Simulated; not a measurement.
## LiRh: convergence with smearing width

Input of the first run (smearing width 0.3 eV); the others differ in this setting and in those tied to it:

input.yaml

```yaml
crystal:
  lattice:
    - [2.6523004602, 0.0, 0.0]
    - [-1.3261502301, 2.296959577, 0.0]
    - [0.0, 0.0, 4.32660441]
  atoms:
    - { symbol: Rh, position: [0.6666666667, 0.3333333333, 0.0] }
    - { symbol: Li, position: [0.0, 0.0, 0.5] }
hamiltonian:
  xc: pbe
  pseudopotentials: { kind: nc }
kpoints:
  mp_grid: { grid: [10, 10, 5] }
scf:
  occupations: { method: gaussian, width: 0.3 }
output:
  forces: true
  stress: true
  eigenvalues: true
```

Potentials or basis: NC.

Run with:

```bash
$ dft run input.yaml --threads 2 --pin off --max-ram 5632MiB --backend cpu --events-out ev --progress --plain --runs-dir out
```

The cell comes from a database or a generator and needn't be the stable form of this composition.

Hardware: 2 threads of Intel(R) Xeon(R) Processor @ 2.50GHz (Skylake/Cascade Lake), on a shared host.

```
smearing width  energy less the tightest run, at zero smearing (meV/atom)  pressure (GPa)  SCF cycles  CPU time (s)  peak memory (GiB)
        0.3 eV                                                      -8.51            2.51           8            11               0.34
        0.2 eV                                                      -4.71            2.38           8            12               0.34
       0.15 eV                                                      -2.95            2.33           8            11               0.34
        0.1 eV                                                      -1.28            2.29           8            11               0.34
       0.05 eV                                                      -0.09            2.26           8            10               0.34
      0.025 eV                                                       0.03            2.23          10            13               0.34
       0.01 eV                                                      -0.01            2.23          10            13               0.34
      0.005 eV                                                       0.00            2.23          10            12               0.34
```

Against the tightest run, the energy stays within 1 meV/atom from 0.05 eV on; the pressure stays within 0.1 GPa from 0.1 eV on. Narrower smearing needs a denser k mesh, so at a fixed mesh the narrowest width isn't the most accurate. The tightest run that finished is the yardstick and may itself not be fully converged.
